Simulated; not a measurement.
# CaC2: an energy map of one atom

The task, for CaC2: map the energy of atom 2 (C) over a plane.

Method: DFT LDA, scalar-relativistic, plane waves, PAW.

### Step 1. The structure to begin with

Symmetry: Immm, No. 71, orthorhombic system. The conventional cell has a = 3.790 Å, b = 4.887 Å, c = 5.360 Å, α = 90.00°, β = 90.00°, γ = 90.00°. Around Ca (site symmetry mmm) lie 8 C at 2.62 to 2.75 Å. C (site symmetry m2m) is surrounded by 1 C at 1.26 Å.

Structure file:

```xyz
3
Lattice="-1.8949 2.4433 2.6801 1.8949 -2.4433 2.6801 1.8949 2.4433 -2.6801" Properties=species:S:1:pos:R:3 pbc="T T T"
Ca    0.0000    0.0000    0.0000
C     1.8949    1.8141    0.0000
C     0.0000    0.6292    2.6801
```

Source of the structure: the Materials Project (structure only).

### Step 2. Quick check of gap, pressure and forces

input.yaml reads:

```yaml
crystal:
  lattice:
    - [-1.894876555, 2.44326123, 2.68013118]
    - [1.894876555, -2.44326123, 2.68013118]
    - [1.894876555, 2.44326123, -2.68013118]
  atoms:
    - { symbol: Ca, position: [0.0, 0.0, 0.0] }
    - { symbol: C, position: [0.37123907, 0.5, 0.87123907] }
    - { symbol: C, position: [0.62876093, 0.5, 0.12876093] }
basis:
  ecutwfc: 420
kpoints:
  mp_grid: { grid: [6, 6, 6] }
hamiltonian:
  xc: lda
scf:
  occupations: { method: gaussian, width: 0.1 }
output:
  forces: true
  stress: true
  eigenvalues: true
```

The log of the run (excerpt; [...] marks lines left out):

```text
Warning: RAYON_NUM_THREADS=1 ignored (pool sized by the plan → 1); use --threads N
[...]
Pseudopotentials: kind: paw
Pseudopotential: Ca, paw, valence charge 10, recommended cutoff 420 eV (normal), Ca.paw
Pseudopotential: C, paw, valence charge 4, recommended cutoff 420 eV (normal), C.paw
Functional definition: SPW92
[...]
Crystal: 3 atoms, lattice volume = 49.633 Å³
Basis set: ecut = 420 eV, 971 PW (Γ)
Bands: 13, of which v1, the nominal top of the filled ones, is band 9 counted from 1 (8 counted from 0)
Symmetry: 8 space group operations
Space group: Immm (ITA 71), of the structure as read, at distance tolerance 3.7e-5 Å
k-points: 46 of 216
[...]
SCF iter   1: F=—  HF=-2258.274319 eV  |F-HF|=—  |Δ(HF+E_count)|=         —  Δρ=6.81e-3  dr2=2.27e-2  ethr=1.77e-3  ⟨swp⟩=6.3  Hψ=3860  notcnv=0
[...]
SCF iter   6: F=-2258.265573 eV  HF=-2258.265573 eV  |F-HF|=6.99e-10  |Δ(HF+E_count)|=   6.39e-8  Δρ=4.30e-6  dr2=4.10e-9  ethr=5.56e-10  ⟨swp⟩=6.0  Hψ=3082  notcnv=0
[...]
SCF converged after 6 iterations
Free energy (F): -2258.265573 eV
[...]
E sigma→0 (E₀):  -2258.265573 eV
Fermi energy:    5.010531 eV
[...]
--- Forces (eV/Å), atoms counted from 1 ---
  atom   1  Ca     0.00000000     0.00000000    -0.00000000
  atom   2  C      0.00000000     0.46590141    -0.00000000
  atom   3  C     -0.00000000    -0.46590141     0.00000000
[...]
--- Stress (GPa, compression-positive) ---
       -4.460041       0.000000       0.000000
        0.000000      -6.602552      -0.000000
        0.000000      -0.000000      -4.856155
  P = ⅓ Tr σ = -5.3062 GPa (-53.062 kbar)
--- Band table (eV; the first three rows and the last of 46) ---
  k-point 0: bands = ["-34.3135", "-15.5727", "-15.5682", "-15.4556", "-8.2177", "1.6440", "1.7484", "3.3647", "3.6225", "6.1581", "7.4269", "9.3455", "9.6493"]
[...]
```

It took 1.6 s on 1 thread of an Arm CPU, shared host; peak memory 0.29 GiB.

No relaxation comes first: the listed cell is the starting point.

### Step 3. The undisturbed cell

Changes to input.yaml since step 2:

```diff
@@ -12,3 +12,3 @@
 kpoints:
-  mp_grid: { grid: [6, 6, 6] }
+  mp_grid: { grid: [10, 10, 10] }
 hamiltonian:
@@ -16,3 +16,3 @@
 scf:
-  occupations: { method: gaussian, width: 0.1 }
+  occupations: { method: gaussian, width: 0.05 }
 output:
```

The log of the run (excerpt; [...] marks lines left out):

```text
Warning: RAYON_NUM_THREADS=1 ignored (pool sized by the plan → 1); use --threads N
[...]
Pseudopotentials: kind: paw
Pseudopotential: Ca, paw, valence charge 10, recommended cutoff 420 eV (normal), Ca.paw
Pseudopotential: C, paw, valence charge 4, recommended cutoff 420 eV (normal), C.paw
Functional definition: SPW92
[...]
Crystal: 3 atoms, lattice volume = 49.633 Å³
Basis set: ecut = 420 eV, 971 PW (Γ)
Bands: 13, of which v1, the nominal top of the filled ones, is band 9 counted from 1 (8 counted from 0)
Symmetry: 8 space group operations
Space group: Immm (ITA 71), of the structure as read, at distance tolerance 3.7e-5 Å
k-points: 171 of 1000
[...]
SCF iter   1: F=—  HF=-2258.274550 eV  |F-HF|=—  |Δ(HF+E_count)|=         —  Δρ=6.80e-3  dr2=2.26e-2  ethr=1.77e-3  ⟨swp⟩=6.3  Hψ=14791  notcnv=0
[...]
SCF iter   6: F=-2258.265722 eV  HF=-2258.265722 eV  |F-HF|=3.80e-9  |Δ(HF+E_count)|=   7.29e-8  Δρ=5.00e-6  dr2=7.65e-9  ethr=5.56e-10  ⟨swp⟩=6.0  Hψ=11704  notcnv=0
[...]
SCF converged after 6 iterations
Free energy (F): -2258.265722 eV
[...]
E sigma→0 (E₀):  -2258.265722 eV
Fermi energy:    5.024620 eV
[...]
--- Forces (eV/Å), atoms counted from 1 ---
  atom   1  Ca     0.00000000     0.00000000     0.00000000
  atom   2  C      0.00000000     0.46583845    -0.00000000
  atom   3  C     -0.00000000    -0.46583845     0.00000000
[...]
--- Stress (GPa, compression-positive) ---
       -4.459721       0.000000       0.000000
        0.000000      -6.602650      -0.000000
        0.000000      -0.000000      -4.855873
  P = ⅓ Tr σ = -5.3061 GPa (-53.061 kbar)
--- Band table (eV; the first three rows and the last of 171) ---
  k-point 0: bands = ["-34.3134", "-15.5726", "-15.5681", "-15.4555", "-8.2178", "1.6440", "1.7484", "3.3646", "3.6225", "6.1581", "7.4269", "9.3455", "9.6494"]
[...]
```

Wall time 5.1 s (1 thread of an Arm CPU, shared host); peak memory 0.36 GiB.

The reference gives a free energy of -2258.2657 eV, pressure -5.31 GPa, largest force 0.466 eV/Å and gap on the mesh 2.27 eV.

### Step 4. Setting up an energy map of one atom

Atom 2 (C) is moved by p along (0.707, 0.707, 0.000) and q along (0.000, 0.000, 1.000) (Å), all else fixed; its images in the other cells move with it. Points alike by symmetry are run once.

### Step 5. Point p = -0.600, q = -0.600

Changes to input.yaml since step 3:

```diff
@@ -7,3 +7,3 @@
     - { symbol: Ca, position: [0.0, 0.0, 0.0] }
-    - { symbol: C, position: [0.37123907, 0.5, 0.87123907] }
+    - { symbol: C, position: [0.1724809375, 0.2761148617, 0.6724654383] }
     - { symbol: C, position: [0.62876093, 0.5, 0.12876093] }
```

The log of the run (excerpt; [...] marks lines left out):

```text
Warning: RAYON_NUM_THREADS=1 ignored (pool sized by the plan → 1); use --threads N
[...]
Pseudopotentials: kind: paw
Pseudopotential: Ca, paw, valence charge 10, recommended cutoff 420 eV (normal), Ca.paw
Pseudopotential: C, paw, valence charge 4, recommended cutoff 420 eV (normal), C.paw
Functional definition: SPW92
[...]
Crystal: 3 atoms, lattice volume = 49.633 Å³
Basis set: ecut = 420 eV, 971 PW (Γ)
Bands: 13, of which v1, the nominal top of the filled ones, is band 9 counted from 1 (8 counted from 0)
Symmetry: 1 space group operations
Space group: P1 (ITA 1), of the structure as read, at distance tolerance 3.7e-5 Å
k-points: 504 of 1000 (time reversal used)
[...]
SCF iter   1: F=—  HF=-2252.841915 eV  |F-HF|=—  |Δ(HF+E_count)|=         —  Δρ=6.54e-3  dr2=1.39e-2  ethr=1.77e-3  ⟨swp⟩=6.1  Hψ=43314  notcnv=0
[...]
SCF iter   7: F=-2252.838163 eV  HF=-2252.838163 eV  |F-HF|=3.35e-9  |Δ(HF+E_count)|=  7.22e-10  Δρ=6.29e-6  dr2=2.47e-8  ethr=5.56e-10  ⟨swp⟩=5.0  Hψ=31201  notcnv=0
[...]
SCF converged after 7 iterations
Free energy (F): -2252.838163 eV
[...]
E sigma→0 (E₀):  -2252.838024 eV
Entropy (-TS):   -0.000278 eV (-0.093 meV/atom)
Fermi energy:    4.922228 eV
[...]
--- Forces (eV/Å), atoms counted from 1 ---
  atom   1  Ca    -2.05326546    -1.37466463    -0.36098447
  atom   2  C      3.86837849     8.36533825     2.97649647
  atom   3  C     -1.81509256    -6.99060584    -2.61548094
[...]
--- Stress (GPa, compression-positive) ---
        3.177748      -0.366401      -8.629538
       -0.366401     -34.139592     -19.939092
       -8.629537     -19.939089      -3.702194
  P = ⅓ Tr σ = -11.5547 GPa (-115.547 kbar)
--- Band table (eV; the first three rows and the last of 504) ---
  k-point 0: bands = ["-33.5829", "-15.0213", "-14.8862", "-14.8120", "-6.0608", "-0.0027", "2.2939", "4.4837", "4.9989", "5.2223", "5.6523", "9.4202", "9.8310"]
[...]
```

It took 25 s on 1 thread of an Arm CPU, shared host; peak memory 0.61 GiB.

### Step 6. At p = -0.600, q = 0.000

Changes to input.yaml since step 5:

```diff
@@ -7,3 +7,3 @@
     - { symbol: Ca, position: [0.0, 0.0, 0.0] }
-    - { symbol: C, position: [0.1724809375, 0.2761148617, 0.6724654383] }
+    - { symbol: C, position: [0.2844157571, 0.3880496812, 0.6724654383] }
     - { symbol: C, position: [0.62876093, 0.5, 0.12876093] }
```

The log of the run (excerpt; [...] marks lines left out):

```text
[...]
SCF converged after 6 iterations
Free energy (F): -2253.677434 eV
[...]
E sigma→0 (E₀):  -2253.677406 eV
Entropy (-TS):   -0.000055 eV (-0.018 meV/atom)
Fermi energy:    4.760592 eV
[...]
--- Forces (eV/Å), atoms counted from 1 ---
  atom   1  Ca    -3.36216871    -2.95378500     0.00000000
  atom   2  C      5.40167377    11.73185687    -0.00000000
  atom   3  C     -2.03949096    -8.77802125     0.00000000
[...]
--- Stress (GPa, compression-positive) ---
        8.658852       2.503777       0.000000
        2.503780     -37.031515      -0.000000
        0.000000      -0.000000      -6.357784
  P = ⅓ Tr σ = -11.5768 GPa (-115.768 kbar)
--- Band table (eV; the first three rows and the last of 282) ---
  k-point 0: bands = ["-33.5860", "-15.0825", "-14.8390", "-14.8329", "-6.2360", "0.1584", "2.2457", "4.5115", "4.7411", "5.0346", "5.7623", "9.5281", "10.0241"]
[...]
```

It took 14 s on 1 thread of an Arm CPU, shared host; peak memory 0.46 GiB.

### Step 7. At p = 0.000, q = -0.600

Changes to input.yaml since step 6:

```diff
@@ -7,3 +7,3 @@
     - { symbol: Ca, position: [0.0, 0.0, 0.0] }
-    - { symbol: C, position: [0.2844157571, 0.3880496812, 0.6724654383] }
+    - { symbol: C, position: [0.2593042505, 0.3880651805, 0.87123907] }
     - { symbol: C, position: [0.62876093, 0.5, 0.12876093] }
```

The log of the run (excerpt; [...] marks lines left out):

```text
Warning: RAYON_NUM_THREADS=1 ignored (pool sized by the plan → 1); use --threads N
[...]
Pseudopotentials: kind: paw
Pseudopotential: Ca, paw, valence charge 10, recommended cutoff 420 eV (normal), Ca.paw
Pseudopotential: C, paw, valence charge 4, recommended cutoff 420 eV (normal), C.paw
Functional definition: SPW92
[...]
Crystal: 3 atoms, lattice volume = 49.633 Å³
Basis set: ecut = 420 eV, 971 PW (Γ)
Bands: 13, of which v1, the nominal top of the filled ones, is band 9 counted from 1 (8 counted from 0)
Symmetry: 2 space group operations
Space group: Cm (ITA 8), of the structure as read, at distance tolerance 3.7e-5 Å
k-points: 282 of 1000 (time reversal used)
[...]
SCF iter   1: F=—  HF=-2257.053011 eV  |F-HF|=—  |Δ(HF+E_count)|=         —  Δρ=7.36e-3  dr2=2.58e-2  ethr=1.77e-3  ⟨swp⟩=6.4  Hψ=24600  notcnv=0
[...]
the search or the solves at the SCF's close seem to have found levels that the self-consistency loop had missed (the run counts 1). By its estimate they hold under 1e-12 electrons; where the run keeps them, the occupations were computed again with them
[...]
SCF converged after 6 iterations
Free energy (F): -2257.043687 eV
[...]
E sigma→0 (E₀):  -2257.043687 eV
Fermi energy:    5.374599 eV
[...]
--- Forces (eV/Å), atoms counted from 1 ---
  atom   1  Ca    -0.00000000     0.49148715    -2.23682263
  atom   2  C      0.00000000     5.77829713     5.75679251
  atom   3  C     -0.00000000    -6.26977943    -3.52001885
[...]
--- Stress (GPa, compression-positive) ---
       -2.357403       0.000000       0.000000
        0.000000     -31.367135     -11.719307
        0.000000     -11.719314       3.369910
  P = ⅓ Tr σ = -10.1182 GPa (-101.182 kbar)
--- Band table (eV; the first three rows and the last of 282) ---
  k-point 0: bands = ["-34.0817", "-15.4543", "-15.3475", "-15.2582", "-7.5364", "1.3628", "1.7086", "3.7342", "4.0903", "6.0753", "6.8552", "9.1830", "9.9529"]
[...]
```

Run time: 19 s. Hardware: 1 thread of an Arm CPU, shared host; peak memory 0.47 GiB.

(Continued in part 2 of 2.)
